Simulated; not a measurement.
**Monolayer TaSe2: simulated STM**

Aim: relax monolayer TaSe2, then simulate its STM images at several biases.

Program: an electronic-structure code. Level of theory: DFT PBE+D3(BJ), scalar-relativistic, plane waves, PAW. These are calculated values, not measurements.

### 1 The system as given

It takes space group P-3m1 (No. 164, trigonal). Conventional cell: a = 3.493 Å, b = 3.493 Å, c = 20.270 Å, α = 90.00°, β = 90.00°, γ = 120.00°. Se (site symmetry 3m) is surrounded by 3 Ta at 2.60 Å. Around Ta (site symmetry -3m) lie 6 Se at 2.60 Å.

As a file:

```cif
data_structure
_symmetry_space_group_name_H-M 'P 1'
_symmetry_Int_Tables_number 1
_cell_length_a 3.4930
_cell_length_b 3.4930
_cell_length_c 20.2696
_cell_angle_alpha 90.000
_cell_angle_beta 90.000
_cell_angle_gamma 120.000
_cell_volume 214.17
loop_
_atom_site_label
_atom_site_type_symbol
_atom_site_fract_x
_atom_site_fract_y
_atom_site_fract_z
_atom_site_occupancy
Se1 Se 0.00000 0.00000 0.41935 1
Ta1 Ta 0.66667 0.33333 0.49999 1
Se2 Se 0.33333 0.66667 0.58065 1
```

Free-standing sheet.

### 2 Relaxing the sheet and its cell in the plane

File input.yaml:

```yaml
crystal:
  lattice:
    - [3.4929709, 0.0, 0.0]
    - [-1.74648545, 3.02500153, 0.0]
    - [0.0, 0.0, 20.2696149979]
  atoms:
    - { symbol: Se, position: [0.0, 0.0, 0.4193468895] }
    - { symbol: Ta, position: [0.66666667, 0.33333333, 0.4999909757] }
    - { symbol: Se, position: [0.33333333, 0.66666667, 0.5806531105] }
basis:
  ecutwfc: 420.0
  fft_grid_basis: typed
kpoints:
  mp_grid: { grid: [12, 12, 1] }
hamiltonian:
  xc: pbe
  dispersion: d3bj
  pseudopotentials: { kind: paw }
scf:
  occupations: { method: gaussian, width: 0.05 }
output:
  forces: true
  eigenvalues: true
  stress: true
efield:
  axis: 3
  dipole_correction: true
  ramp_width: 0.04
relax:
  adjacent_minimum: "off"
  f_tol: 0.02
  max_steps: 60
  cell: { fix: [c, alpha, beta], stress_tol: 0.05 }
```

Launch:

```console
dft run input.yaml --threads 1 --pin off --max-ram 2211MiB --backend cpu --events-out ev --progress --plain --runs-dir out
```

What it wrote, shortened:

```text
Warning: RAYON_NUM_THREADS=1 ignored (pool sized by the plan → 1); use --threads N
[...]
Pseudopotentials: kind: paw
Pseudopotential: Se, paw, valence charge 16, recommended cutoff 420 eV (normal), Se.paw
Pseudopotential: Ta, paw, valence charge 13, recommended cutoff 420 eV (normal), Ta.paw
Functional definition: PBE
[...]
Crystal: 3 atoms, lattice volume = 214.174 Å³
Basis set: ecut = 420 eV, 4165 PW (Γ), exchange–correlation on 48×48×288 points (8 copies of the dense FFT grid, shifted against one another)
Bands: 27, of which v1, the nominal top of the filled ones, is band 23 counted from 1 (22 counted from 0)
Symmetry: 6 space group operations
Space group: P3m1 (ITA 156), of the structure as read, at distance tolerance 6.0e-5 Å
k-points: 19 of 144 (time reversal used)
[...]
SCF iter   1: F=—  HF=-20873.714809 eV  |F-HF|=—  |Δ(HF+E_count)|=         —  Δρ=1.14e-3  dr2=3.89e-3  ethr=1.77e-3  p=-0.000 e·Å  D=-5.72e-6 V/Å  ΔV_dip=0.00 eV  dr2_dipole=1.13e-7  V_vac-E_F(+/−)=4.86/4.86 eV  ⟨swp⟩=8.4  Hψ=2367  notcnv=0
[...]
relax step   1: F+E_penalty+E_count = -20873.71493130 eV  Δ(F+E_penalty+E_count) = +0.000e0 eV  max|allowed force component| = 1.763e-1 eV/Å  Δτ_max = 0.0000 Å  P = -0.039 GPa  Ω = 214.174 Å³  fix = [c, alpha, beta]  reactions: c +0.421 GPa  (6 SCF iters, dr2 threshold 1.00e-7 eV, accepted)
[...]
SCF converged after 5 iterations
Free energy (F): -20873.722789 eV
[...]
E sigma→0 (E₀):  -20873.721669 eV
Entropy (-TS):   -0.002241 eV (-0.747 meV/atom)
Fermi energy:    0.527426 eV
Dipole field:    D = 0.000000 V/Å  (p = 0.000000 e·Å, saw-weighted, corrected)
Work function:   Φ+ = 4.6222 eV   Φ− = 4.6222 eV
Levels:          The Fermi level and band energies are counted from a zero that moves with the ramp; work functions are not
[...]
--- Forces (eV/Å), atoms counted from 1 ---
  atom   1  Se     0.00000000     0.00000000     0.00640544
  atom   2  Ta     0.00000000     0.00000000    -0.00004317
  atom   3  Se    -0.00000000    -0.00000000    -0.00636226
[...]
--- Stress (GPa, compression-positive) ---
       -0.025280      -0.000000      -0.000000
       -0.000000      -0.025280      -0.000000
       -0.000000      -0.000000      -0.021479
  P = ⅓ Tr σ = -0.0240 GPa (-0.240 kbar)
--- Band table (eV; the first three rows and the last of 19) ---
[... band rows left out ...]
[...]
--- Relaxed structure (4 steps of the walk, 3 accepted, 1 SCFs on fresh bases) ---
  F+E_penalty+E_count = -20873.72278924 eV   max|allowed force component| = 6.405e-3 eV/Å   (the final SCF, on the basis selected at the relaxed cell)
  cell:  # Å, volume = 210.3056 Å³
    - [3.4612850629492073, -1.1726114411071157e-18, -1.0161234311783192e-80]
    - [-1.7306425314746037, 2.9975607942536335, -2.7444522120746525e-81]
    - [-5.896536599895173e-80, -5.2433409286103e-80, 20.2696149979]
  atoms:
    - { symbol: Se, position: [-8.410862245792481e-19, -1.757034371610547e-33, 0.41804138083775294] }
    - { symbol: Ta, position: [0.6666666666666665, 0.33333333333333326, 0.4999970558525628] }
    - { symbol: Se, position: [0.33333333333333326, 0.6666666666666665, 0.5819525390096841] }
```

Run time: 88 s. Hardware: 1 thread of Arm Neoverse N1, shared host; peak memory 0.44 GiB.

The steps of the relaxation:

| step | E - E(step 1) (eV/cell) | largest force component (eV/Å) |
| --- | --- | --- |
| 1 | 0.0000 | 0.1763 |
| 2 | 0.0023 | 0.3427 |
| 3 | -0.0078 | 0.0223 |
| 4 | -0.0080 | 0.0065 |
| 5 | -0.0079 | 0.0064 |

Step 1 is the start. Step 5 repeats the geometry before it on a plane-wave basis chosen anew for that cell, so its energy need not be comparable with the rows above. Step 2 was tried and not accepted.

|  | before | after | change |
| --- | --- | --- | --- |
| a (Å) | 3.493 | 3.461 | -0.9 % |
| b (Å) | 3.493 | 3.461 | -0.9 % |
| γ (°) | 120.00 | 120.00 | -0.0 % |
| thickness between outer atoms (Å) | 3.270 | 3.322 | +1.6 % |

A dipole layer in the vacuum cancels the field that periodic copies would set up if the slab's two faces differ.

Read from this run: work function 4.62 eV.

### 3 The cell for the images

Clean surface before relaxation. Its planes from the bottom up:

| plane | atoms per cell | height over the lowest (Å) |
| --- | --- | --- |
| 1 | Se | 0.00 |
| 2 | Ta | 1.66 |
| 3 | Se | 3.32 |

### 4 Relaxing the atoms

File input.yaml:

```yaml
crystal:
  lattice:
    - [3.4612850629, 0.0, 0.0]
    - [-1.7306425315, 2.9975607943, 0.0]
    - [0.0, 0.0, 20.32241607]
  atoms:
    - { symbol: Se, position: [0.0, 0.0, 0.4182573554] }
    - { symbol: Ta, position: [0.6666666667, 0.3333333333, 0.5000000957] }
    - { symbol: Se, position: [0.3333333333, 0.6666666667, 0.5817426446] }
basis:
  ecutwfc: 420.0
  fft_grid_basis: typed
kpoints:
  mp_grid: { grid: [9, 9, 1] }
hamiltonian:
  xc: pbe
  dispersion: d3bj
  pseudopotentials: { kind: paw }
scf:
  occupations: { method: gaussian, width: 0.05 }
output:
  forces: true
  eigenvalues: true
efield:
  axis: 3
  dipole_correction: true
  ramp_width: 0.04
relax:
  adjacent_minimum: "off"
  f_tol: 0.04
  max_steps: 40
```

Launch:

```console
dft run input.yaml --threads 1 --pin off --max-ram 2211MiB --backend cpu --events-out ev --progress --plain --runs-dir out
```

What it wrote, shortened:

```text
Warning: RAYON_NUM_THREADS=1 ignored (pool sized by the plan → 1); use --threads N
[...]
[... 4 set-up lines as earlier in the session ...]
[...]
Crystal: 3 atoms, lattice volume = 210.853 Å³
Basis set: ecut = 420 eV, 4093 PW (Γ), exchange–correlation on 48×48×288 points (8 copies of the dense FFT grid, shifted against one another)
Bands: 27, of which v1, the nominal top of the filled ones, is band 23 counted from 1 (22 counted from 0)
[... 1 set-up line as earlier in the session ...]
k-points: 12 of 81 (time reversal used)
[...]
E sigma→0 (E₀):  -20873.699504 eV
Entropy (-TS):   -0.005538 eV (-1.846 meV/atom)
Fermi energy:    0.466063 eV
Dipole field:    D = -0.000002 V/Å  (p = -0.000002 e·Å, saw-weighted, corrected)
Work function:   Φ+ = 4.6709 eV   Φ− = 4.6708 eV
Levels:          The Fermi level and band energies are counted from a zero that moves with the ramp; work functions are not
[...]
--- Forces (eV/Å), atoms counted from 1 ---
  atom   1  Se     0.00000000    -0.00000000    -0.03696082
  atom   2  Ta     0.00000000    -0.00000000    -0.00003985
  atom   3  Se     0.00000000    -0.00000000     0.03700255
[...]
--- Band table (eV; the first three rows and the last of 12) ---
[... band rows left out ...]
[...]
--- Relaxed structure (2 steps of the walk, 2 accepted, 0 SCFs on fresh bases) ---
  F+E_penalty+E_count = -20873.70227336 eV   max|allowed force component| = 3.700e-2 eV/Å
  atoms:
    - { symbol: Se, position: [0.0, 0.0, 0.41825735540000003] }
    - { symbol: Ta, position: [0.6666666666666667, 0.33333333333333337, 0.5000000957000001] }
    - { symbol: Se, position: [0.33333333333333337, 0.6666666666666667, 0.5817426446000001] }
```

Wall time 18 s (1 thread of Arm Neoverse N1, shared host); peak memory 0.4 GiB.

The steps of the relaxation:

| step | E - E(step 1) (eV/cell) | largest force component (eV/Å) |
| --- | --- | --- |
| 1 | 0.0000 | 0.0370 |
| 2 | 0.0000 | 0.0370 |

Step 1 is the start.

Read from this run: work function 4.67 eV.

[end of part 1 of 2]
